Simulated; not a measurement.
# TiCo: biaxial against axial strain, part 2 of 2

The task, for TiCo: map the energy over biaxial and axial strain.

DFT PBEsol, scalar-relativistic, plane waves, PAW. Earlier steps stand in the parts before.

## Step 8: p = 0.000, q = 0.050

input.yaml reads:

```yaml
crystal:
  lattice:
    - [2.9385037636, 0.0, 0.0]
    - [0.0, 2.9385037636, 0.0]
    - [0.0, 0.0, 3.0854289518]
  atoms:
    - { symbol: Ti, position: [0.0, 0.0, 0.0] }
    - { symbol: Co, position: [0.5, 0.5, 0.5], spin: 0.75 }
basis:
  ecutwfc: 420
kpoints:
  mp_grid: { grid: [20, 20, 20] }
hamiltonian:
  xc: pbesol
scf:
  occupations: { method: gaussian, width: 0.15 }
output:
  forces: true
  stress: true
  eigenvalues: true
  populations: true
  write_density: true
  write_potential: true
  elf: true
  volumetric_format: npy
magnetization:
  spin_polarized: true
```

On the command line:

```
$ dft run input.yaml --threads 2 --pin off --max-ram 5120MiB --backend cpu --events-out ev --progress --plain --runs-dir out
```

Output:

```text
Warning: RAYON_NUM_THREADS=2 ignored (pool sized by the plan → 2); use --threads N
Engine: dft, x86_64-unknown-linux-gnu
Pseudopotentials: kind: paw
Pseudopotential: Ti, paw, valence charge 12, recommended cutoff 420 eV (normal), Ti.paw
Pseudopotential: Co, paw, valence charge 17, recommended cutoff 420 eV (normal), Co.paw
Functional definition: PBEsol
  exchange = pbesol_x
  correlation = pbesol_c
Crystal: 2 atoms, lattice volume = 26.642 Å³
Basis set: ecut = 420 eV, 503 PW (Γ), exchange–correlation on 40×40×48 points (8 copies of the dense FFT grid, shifted against one another)
Bands: 19, of which v1, the nominal top of the filled ones, is band 15 counted from 1 (14 counted from 0)
Symmetry: 16 space group operations
Space group: P4/mmm (ITA 123), of the structure as read, at distance tolerance 3.0e-5 Å
Magnetic group: BNS 123.339 (UNI 999), of the structure as read, at distance tolerance 3.0e-5 Å
k-points: 726 of 8000
Non-local potential: Ti, projectors of the file, l = 0: 3, l = 1: 2, l = 2: 3, l = 3: 1
Non-local potential: Co, projectors of the file, l = 0: 3, l = 1: 2, l = 2: 3, l = 3: 1
PAW form: soft (Blöchl's): semilocal exchange-correlation on the pseudo side does not see the compensation charge
PAW frozen core: Ti, regenerated for the run's functional, and the local potential with it (the file was generated under x = pbe(κ = 0.804, μ = 0.2195149727645171), c = pbe(β = 0.06672455060314922))
PAW frozen core: Co, regenerated for the run's functional, and the local potential with it (the file was generated under x = pbe(κ = 0.804, μ = 0.2195149727645171), c = pbe(β = 0.06672455060314922))
PAW one-centre angular grid: Ti, 590 points (default); XC on 64 Gauss nodes
PAW one-centre angular grid: Co, 590 points (default); XC on 64 Gauss nodes
Initial density: superposition of atomic densities (chi_scale 0.1, normalization cell)
Starting moments: Σ|m| = 0.75 μB on 1 of 2 sites
Initial wavefunctions: pseudopotential atomic-orbital guess
Functional: x = pbesol(κ = 0.804, μ = 0.12345679012345678), c = pbesol(β = 0.046)
SCF iter   1: F=—  HF=-7567.648161 eV  |F-HF|=—  |Δ(HF+E_count)|=         —  Δρ=7.73e-2 (↑3.63e-2 ↓7.73e-2)  dr2=2.00e0  dr2_m=1.87e-1  M=0.840 μB ∫|m|=1.027 μB  β_m=0.30  ethr=3.10e-3  ⟨swp⟩=3.9  Hψ=102527  notcnv=0
Mixer restart at iter 1: flushing history
preconditioner: auto → none  [metal: Δε(μ)=0.003 eV  Ē_g=4.473 eV  σ=0.150 eV  W_gap=0.01  n_scr=6 (ndim 8)  ℏωp=25.9 eV  f_vac=0.000  D(μ)=1.59/eV (n_scr^D=18)  sad-step TF]
SCF iter   2: F=—  HF=-7566.929962 eV  |F-HF|=—  |Δ(HF+E_count)|=   7.18e-1  Δρ=3.10e-2 (↑3.09e-2 ↓3.10e-2)  dr2=8.17e-1  dr2_m=7.71e-2  M=0.800 μB ∫|m|=1.001 μB  β_m=0.38  ethr=3.10e-3  ⟨swp⟩=2.1  Hψ=52581  notcnv=0  defer=152
SCF iter   3: F=—  HF=-7567.425639 eV  |F-HF|=—  |Δ(HF+E_count)|=   4.96e-1  Δρ=3.53e-2 (↑8.64e-3 ↓3.53e-2)  dr2=2.34e-1  dr2_m=8.72e-2  M=0.861 μB ∫|m|=1.097 μB  β_m=0.36  ethr=2.82e-3  ⟨swp⟩=2.8  Hψ=50314  notcnv=0  defer=152
SCF iter   4: F=—  HF=-7567.426306 eV  |F-HF|=—  |Δ(HF+E_count)|=   6.67e-4  Δρ=1.44e-2 (↑1.44e-2 ↓7.42e-3)  dr2=8.03e-2  dr2_m=9.92e-3  M=0.803 μB ∫|m|=1.029 μB  β_m=0.48  ethr=8.05e-4  ⟨swp⟩=2.0  Hψ=44717  notcnv=0  defer=93
SCF iter   5: F=—  HF=-7567.604934 eV  |F-HF|=—  |Δ(HF+E_count)|=   1.79e-1  Δρ=1.19e-2 (↑7.77e-3 ↓1.19e-2)  dr2=9.03e-2  dr2_m=1.43e-3  M=0.763 μB ∫|m|=0.985 μB  β_m=0.74  ethr=2.77e-4  ⟨swp⟩=2.0  Hψ=42188  notcnv=0  defer=93
SCF iter   6: F=—  HF=-7567.667486 eV  |F-HF|=—  |Δ(HF+E_count)|=   6.26e-2  Δρ=1.04e-2 (↑3.23e-3 ↓1.04e-2)  dr2=4.45e-2  dr2_m=3.68e-3  M=0.726 μB ∫|m|=0.936 μB  β_m=0.87  ethr=2.77e-4  ⟨swp⟩=2.0  Hψ=40643  notcnv=0  defer=91
SCF iter   7: F=—  HF=-7567.680408 eV  |F-HF|=—  |Δ(HF+E_count)|=   1.29e-2  Δρ=2.69e-3 (↑5.44e-4 ↓2.69e-3)  dr2=1.64e-3  dr2_m=5.19e-4  M=0.697 μB ∫|m|=0.888 μB  β_m=0.76  ethr=1.53e-4  ⟨swp⟩=1.7  Hψ=40467  notcnv=0  defer=83
SCF iter   8: F=—  HF=-7567.680466 eV  |F-HF|=—  |Δ(HF+E_count)|=   5.84e-5  Δρ=5.43e-4 (↑5.43e-4 ↓2.03e-4)  dr2=1.51e-4  dr2_m=9.98e-6  M=0.686 μB ∫|m|=0.864 μB  β_m=0.74  ethr=5.67e-6  ⟨swp⟩=2.0  Hψ=39080  notcnv=0  defer=83
SCF iter   9: F=—  HF=-7567.680503 eV  |F-HF|=—  |Δ(HF+E_count)|=   3.68e-5  Δρ=3.16e-4 (↑1.86e-4 ↓3.16e-4)  dr2=7.16e-5  dr2_m=3.37e-6  M=0.684 μB ∫|m|=0.859 μB  β_m=0.87  ethr=5.22e-7  ⟨swp⟩=1.6  Hψ=30752  notcnv=0  defer=83
SCF iter  10: F=—  HF=-7567.680543 eV  |F-HF|=—  |Δ(HF+E_count)|=   4.00e-5  Δρ=1.25e-4 (↑4.31e-5 ↓1.25e-4)  dr2=1.46e-6  dr2_m=1.61e-6  M=0.687 μB ∫|m|=0.861 μB  β_m=0.86  ethr=2.47e-7  ⟨swp⟩=2.0  Hψ=37350  notcnv=0  defer=83
SCF iter  11: F=—  HF=-7567.680543 eV  |F-HF|=—  |Δ(HF+E_count)|=   1.98e-7  Δρ=2.71e-5 (↑2.64e-5 ↓2.71e-5)  dr2=5.85e-8  dr2_m=1.64e-7  M=0.687 μB ∫|m|=0.861 μB  β_m=0.93  ethr=5.05e-9  ⟨swp⟩=2.0  Hψ=35746  notcnv=0  defer=83
SCF iter  12: F=—  HF=-7567.680543 eV  |F-HF|=—  |Δ(HF+E_count)|=   6.12e-8  Δρ=2.51e-5 (↑2.51e-5 ↓1.46e-5)  dr2=2.13e-7  dr2_m=1.84e-8  M=0.688 μB ∫|m|=0.862 μB  β_m=0.87  ethr=2.02e-10  ⟨swp⟩=2.0  Hψ=49404  notcnv=0  defer=83
SCF iter  13: F=—  HF=-7567.680543 eV  |F-HF|=—  |Δ(HF+E_count)|=   8.85e-8  Δρ=3.11e-5 (↑6.27e-6 ↓3.11e-5)  dr2=2.95e-7  dr2_m=4.09e-8  M=0.688 μB ∫|m|=0.862 μB  β_m=0.77  ethr=2.02e-10  ⟨swp⟩=2.0  Hψ=49615  notcnv=0  defer=83
SCF iter  14: F=—  HF=-7567.680543 eV  |F-HF|=—  |Δ(HF+E_count)|=   4.67e-8  Δρ=1.37e-5 (↑3.50e-6 ↓1.37e-5)  dr2=6.33e-8  dr2_m=6.83e-9  M=0.688 μB ∫|m|=0.862 μB  β_m=0.88  ethr=2.02e-10  ⟨swp⟩=2.0  Hψ=36427  notcnv=0  defer=83
SCF iter  15: F=—  HF=-7567.680543 eV  |F-HF|=—  |Δ(HF+E_count)|=   1.04e-8  Δρ=2.50e-6 (↑1.09e-6 ↓2.50e-6)  dr2=5.30e-10  dr2_m=7.31e-10  M=0.688 μB ∫|m|=0.862 μB  β_m=0.79  ethr=2.02e-10  ⟨swp⟩=2.0  Hψ=35309  notcnv=0  defer=83
SCF iter  16: F=-7567.680543 eV  HF=-7567.680543 eV  |F-HF|=2.46e-11  |Δ(HF+E_count)|=  5.37e-11  Δρ=2.70e-7 (↑2.70e-7 ↓1.42e-7)  dr2=2.81e-11  dr2_m=2.10e-12  M=0.688 μB ∫|m|=0.862 μB  ethr=1.83e-12  ⟨swp⟩=4.3  Hψ=132958  notcnv=0
SCF 1 converged in 16 iterations: F = -7567.680543 eV  dr2 = 2.81e-11
the search or the solves at the SCF's close seem to have found levels that the self-consistency loop had missed (the run counts 3). By its estimate they hold under 1e-12 electrons; where the run keeps them, the occupations were computed again with them
SCF converged after 16 iterations
Magnetization: 0.6878 μB (14.8439 up, 14.1561 down)
Absolute magnetization: 0.8637 μB (∫|ρ↑−ρ↓|, with the PAW one-centre terms)
Spin contamination: 0.0521 ħ² per cell (⟨S²⟩ above its minimum at these occupations)
Per-site moments (μB) at R_I (Å): [(-0.030431373804779248, 1.0675202047870787), (0.7702314346277291, 1.0675202047870787)]
Free energy (F): -7567.680543 eV
Harris-Foulkes:  -7567.680543 eV  (|F-HF|=2.46e-11)
Internal energy: -7567.656150 eV  (E = F + TS)
E sigma→0 (E₀):  -7567.668346 eV
Entropy (-TS):   -0.024394 eV (-12.197 meV/atom)
Fermi energy:    16.452300 eV
--- Per-component energies (eV) ---
  E_band       = -406.077479
  E_kinetic    = 728.981260
  E_local      = -3886.318180  (includes V_loc(G=0)·N_el)
  E_nonlocal   = 462.982315
  E_hartree    = 1637.002175
  E_xc         = -255.434433
  E_vxc        = -327.319981  (∫ρ·V_xc dr)
  E_paw        = -2505.124110  (= ΣΔE_a)
  E_vpaw       = -658.407602  (= ΣTr[D̂ρ^β])
  E_aug_tail   = 0.000182  (compensation charges beyond the density's cutoff)
  E_ewald      = -3750.073162
  E_core_change = 0.327804  (= ΣΔE_core)
  E_smearing   = -0.024394  (= −TS)
  E_closure    = -0.000000  (closes the sum)
  Σ components = -7567.680543   (vs F -7567.680543, Δ=0.00e0)
--- Forces (eV/Å), atoms counted from 1 ---
  atom   1  Ti    -0.00000000     0.00000000     0.00000000
  atom   2  Co     0.00000000     0.00000000     0.00000000
  max |Σ_I F_I| component: 1.86e-28 eV/Å
--- Stress (GPa, compression-positive) ---
       -6.733002       0.000000       0.000000
        0.000000      -6.733002       0.000000
        0.000000       0.000000     -10.843914
  P = ⅓ Tr σ = -8.1033 GPa (-81.033 kbar)
--- Band table (eV; the first three rows and the last of 1452) ---
  k-point 0 ↑: bands = ["-78.7698", "-42.1818", "-42.1818", "-42.1563", "-40.3980", "-16.6432", "-16.5821", "-16.5821", "8.7493", "12.3633", "12.4291", "14.6517", "14.6517", "14.8499", "16.8554", "17.1712", "19.1818", "19.1818", "19.2275"]
  k-point 1 ↑: bands = ["-78.7698", "-42.1817", "-42.1817", "-42.1569", "-40.3971", "-16.6490", "-16.5818", "-16.5818", "8.7959", "12.3830", "12.4477", "14.6511", "14.6511", "14.8567", "16.8328", "17.1715", "19.1222", "19.1222", "19.2186"]
  k-point 2 ↑: bands = ["-78.7698", "-42.1816", "-42.1816", "-42.1589", "-40.3945", "-16.6657", "-16.5808", "-16.5808", "8.9347", "12.4397", "12.5029", "14.6495", "14.6495", "14.8763", "16.7657", "17.1687", "18.9563", "18.9563", "19.1928"]
  k-point 725 ↓: bands = ["-77.8690", "-41.3177", "-41.3169", "-41.3169", "-40.3224", "-16.8812", "-16.8812", "-16.8115", "14.0980", "14.2286", "14.2364", "14.2364", "14.4324", "14.4324", "16.3027", "16.4630", "19.4951", "19.7572", "23.5677"]
--- Löwdin populations: 2 sites ---
  site symbol       q [e]    m [muB]
     0     Ti     11.8155    -0.0408
     1     Co     16.8286     0.7598
  spilling = 0.012275 (of n_electrons = 29.000000)
```

It took 23 s on 2 threads of Intel Xeon 6975P-C (Granite Rapids), shared host; peak memory 0.87 GiB.

Per atom:

```csv
atom,moment in the atom's sphere (μB),Löwdin electrons
Ti1,-0.03,11.82
Co2,0.77,16.83
```

The Löwdin counts miss 0.36 of the 29 electrons, which the atomic orbitals do not span, so they are no charges.

Density in a lattice plane of the grid's cell (edges 2.94 and 3.09 Å, at 0.000 of the third edge), which holds Ti.

Ten even steps from ' ' (0.18 e/Å³) to '@' (10.17 e/Å³):
```
@@@@%%**==::                      ::==**%%@@
%%##**==--..                      ..--==**##
++++==--..                          ..--==++
--::::..                              ..::::
..                                          
                                            
                                            
                                            
                                            
                                            
                                            
                                            
                                            
                                            
..                                          
--::::..                              ..::::
++++==--..                          ..--==++
%%##**==--..                      ..--==**##
@@@@%%**==::                      ::==**%%@@
@@@@%%##==::                      ::==##%%@@
```
Columns run along the first of these edges and rows up along the second, over one cell in 22 and 20 even steps from the bottom left corner. Atoms in the plane (fractional): Ti at (0.00, 0.00).

ELF in the same plane.

Ten even steps from ' ' (0.00) to '@' (0.61):
```
  ::++%%@@%%++::..::------::..::++%%@@%%++::
==**%%@@@@##==::::::--==--::::::==##@@@@%%**
%%@@@@@@%%**--::::--==++==--::::--**%%@@@@@@
@@@@%%%%++==::::--==******==--::::==++%%%%@@
****++==--::::--==**######**==--::::--==++**
::::::::::::--==++**######**++==--::::::::::
......::::--==++**##########**++==--::::....
::::::--==++****##############****++==--::::
----====++**######################**++====--
====++++**##########################**++++==
----====++**######################**++====--
::::::--==++****##############****++==--::::
......::::--==++**##########**++==--::::....
::::::::::::--==++**######**++==--::::::::::
****++==--::::--==**######**==--::::--==++**
@@@@%%%%++==::::--==******==--::::==++%%%%@@
%%@@@@@@%%**--::::--==++==--::::--**%%@@@@@@
==**%%@@@@##==::::::--==--::::::==##@@@@%%**
  ::++%%@@%%++::..::------::..::++%%@@%%++::
    --##@@%%++::....::--::....::++%%@@##--  
```
Columns run along the first of these edges and rows up along the second, over one cell in 22 and 20 even steps from the bottom left corner. Atoms in the plane (fractional): Ti at (0.00, 0.00).

Both are smooth fields of the valence electrons: close to the nuclei they are not physical.

Spin density (up less down) in a lattice plane of the grid's cell (edges 2.94 and 3.09 Å, at 0.000 of the third edge), which holds Ti.

Ten even steps from ' ' (-0.02 e/Å³) to '@' (0.00 e/Å³):
```
::--====--==++**##############**++==--====--
::==**%%##############################%%**==
  --**@@@@@@%%%%##############%%%%@@@@@@**--
  ::++@@@@@@@@%%%%##########%%%%@@@@@@@@++::
..--++##%%%%%%%%##############%%%%%%%%##++--
==++**####%%######################%%####**++
++++****############******############****++
++++******######****++++++****######******++
++++**************++======++**************++
++++++**********++++==--==++++**********++++
++++**************++======++**************++
++++******######****++++++****######******++
++++****############******############****++
==++**####%%######################%%####**++
..--++##%%%%%%%%##############%%%%%%%%##++--
  ::++@@@@@@@@%%%%##########%%%%@@@@@@@@++::
  --**@@@@@@%%%%##############%%%%@@@@@@**--
::==**%%##############################%%**==
::--====--==++**##############**++==--====--
::::::..  ..==++**************++==..  ..::::
```
Columns run along the first of these edges and rows up along the second, over one cell in 22 and 20 even steps from the bottom left corner. Atoms in the plane (fractional): Ti at (0.00, 0.00).

Outside the cores ELF peaks at 0.47 between the atoms, 1.6 Å from Co; 0.47 on the Co–Co line, 1.5 Å from Co.

## Step 9: At p = 0.050, q = -0.050

input.yaml: that of step 8 with these lines changed.

```diff
@@ -2,5 +2,5 @@
   lattice:
-    - [2.9385037636, 0.0, 0.0]
-    - [0.0, 2.9385037636, 0.0]
-    - [0.0, 0.0, 3.0854289518]
+    - [3.0854289518, 0.0, 0.0]
+    - [0.0, 3.0854289518, 0.0]
+    - [0.0, 0.0, 2.7915785754]
   atoms:
@@ -21,6 +21,2 @@
   populations: true
-  write_density: true
-  write_potential: true
-  elf: true
-  volumetric_format: npy
 magnetization:
```

On the command line:

```
$ dft run input.yaml --threads 2 --pin off --max-ram 5120MiB --backend cpu --events-out ev --progress --plain --runs-dir out
```

Output, cut to the lines that bear on the results:

```text
[...]
at 2 of the mixer's solves, the last at iteration 11, it left a direction of its history that read negative out of its fit and stepped the other way along it
the search or the solves at the SCF's close seem to have found levels that the self-consistency loop had missed (the run counts 4). By its estimate they hold under 1e-12 electrons; where the run keeps them, the occupations were computed again with them
WARN: the starting moments were not kept: the SCF closed with an absolute magnetisation of 1.5e-5 μB, where they sum to 0.75 μB in size (1 site). That is at most 0.1 of that sum. Measured as dr2_m measures the in/out step, that magnetisation stands 4.8e-10 eV from none, at or under the [...]
SCF converged after 21 iterations
Magnetization: -0.0000 μB (14.5000 up, 14.5000 down)
Absolute magnetization: 0.0000 μB (∫|ρ↑−ρ↓|, with the PAW one-centre terms)
Spin contamination: 0.0000 ħ² per cell (⟨S²⟩ above its minimum at these occupations)
Per-site moments (μB) at R_I (Å): [(-9.850125573004538e-7, 1.0683800681605404), (-1.3552276400178292e-5, 1.0683800681605404)]
Free energy (F): -7567.644441 eV
[...]
E sigma→0 (E₀):  -7567.630730 eV
Entropy (-TS):   -0.027422 eV (-13.711 meV/atom)
Fermi energy:    16.429887 eV
[...]
--- Forces (eV/Å), atoms counted from 1 ---
  atom   1  Ti     0.00000000     0.00000000     0.00000000
  atom   2  Co    -0.00000000    -0.00000000    -0.00000000
[...]
--- Stress (GPa, compression-positive) ---
      -11.589119      -0.000000       0.000000
       -0.000000     -11.589119      -0.000000
        0.000000      -0.000000      -4.053280
  P = ⅓ Tr σ = -9.0772 GPa (-90.772 kbar)
--- Band table (eV; the first three rows and the last of 1452) ---
  k-point 0 ↑: bands = ["-78.1850", "-41.6003", "-41.6003", "-41.5961", "-40.4085", "-16.6501", "-16.6501", "-16.4981", "8.7961", "12.6297", "12.8247", "14.7587", "15.2594", "15.2594", "16.8403", "17.5866", "19.2260", "19.3181", "19.3181"]
[...]
--- Löwdin populations: 2 sites ---
  site symbol       q [e]    m [muB]
     0     Ti     11.7977    -0.0000
     1     Co     16.8561    -0.0000
  spilling = 0.011939 (of n_electrons = 29.000000)
```

Run time: 57 s. Hardware: 2 threads of Intel Xeon 6975P-C (Granite Rapids), shared host; peak memory 0.9 GiB.

## Step 10: p = 0.050, q = 0.000

input.yaml: that of step 9 with these lines changed.

```diff
@@ -4,3 +4,3 @@
     - [0.0, 3.0854289518, 0.0]
-    - [0.0, 0.0, 2.7915785754]
+    - [0.0, 0.0, 2.9385037636]
   atoms:
```

On the command line:

```
$ dft run input.yaml --threads 2 --pin off --max-ram 5120MiB --backend cpu --events-out ev --progress --plain --runs-dir out
```

Output, cut to the lines that bear on the results:

```text
Warning: RAYON_NUM_THREADS=2 ignored (pool sized by the plan → 2); use --threads N
[...]
[... 4 set-up lines as earlier in the session ...]
[...]
Crystal: 2 atoms, lattice volume = 27.974 Å³
Basis set: ecut = 420 eV, 537 PW (Γ), exchange–correlation on 48×48×40 points (8 copies of the dense FFT grid, shifted against one another)
Bands: 19, of which v1, the nominal top of the filled ones, is band 15 counted from 1 (14 counted from 0)
[... 2 set-up lines as earlier in the session ...]
Magnetic group: BNS 123.339 (UNI 999), of the structure as read, at distance tolerance 3.0e-5 Å
k-points: 726 of 8000
[...]
Starting moments: Σ|m| = 0.75 μB on 1 of 2 sites
[...]
Free energy (F): -7567.583536 eV
[...]
E sigma→0 (E₀):  -7567.572001 eV
Entropy (-TS):   -0.023069 eV (-11.535 meV/atom)
Fermi energy:    15.519239 eV
[...]
--- Forces (eV/Å), atoms counted from 1 ---
  atom   1  Ti     0.00000000     0.00000000     0.00000000
  atom   2  Co     0.00000000    -0.00000000    -0.00000000
[...]
--- Stress (GPa, compression-positive) ---
      -16.308594      -0.000000       0.000000
       -0.000000     -16.308594      -0.000000
        0.000000      -0.000000     -10.425130
  P = ⅓ Tr σ = -14.3474 GPa (-143.474 kbar)
--- Band table (eV; the first three rows and the last of 1452) ---
  k-point 0 ↑: bands = ["-79.7887", "-43.2033", "-43.2033", "-43.1555", "-41.3909", "-17.6272", "-17.6272", "-17.5636", "8.0120", "11.5683", "11.6704", "13.6306", "13.8500", "13.8500", "15.8553", "16.1424", "18.0623", "18.1232", "18.1232"]
[...]
--- Löwdin populations: 2 sites ---
  site symbol       q [e]    m [muB]
     0     Ti     11.8074    -0.0727
     1     Co     16.8211     0.9394
  spilling = 0.012812 (of n_electrons = 29.000000)
```

It took 21 s on 2 threads of Intel Xeon 6975P-C (Granite Rapids), shared host; peak memory 0.9 GiB.

## Step 11: The scan collected

Energy above the undisturbed cell in meV/atom; points alike by symmetry are filled in, and a dash was not computed:

```csv
p \ q,-0.050,-0.025,0.000,0.025,0.050
-0.050,193.1,–,85.1,–,33.9
-0.025,–,–,–,–,–
0.000,24.2,–,0.0,–,21.7
0.025,–,–,–,–,–
0.050,39.8,–,70.2,–,–
```

Pressure in GPa:

```csv
p \ q,-0.050,-0.025,0.000,0.025,0.050
-0.050,39.3,–,23.1,–,10.2
-0.025,–,–,–,–,–
0.000,9.8,–,0.3,–,-8.1
0.025,–,–,–,–,–
0.050,-9.1,–,-14.3,–,–
```

## Step 12: Summary of results

What follows sums up all 2 parts.

```
                         quantity                                        value
                    highest point  193.1 meV/atom at (p, q) = (-0.050, -0.050)
lowest point away from the origin              21.7 meV/atom at (0.000, 0.050)
```

In words: The undisturbed cell is the lowest computed point.
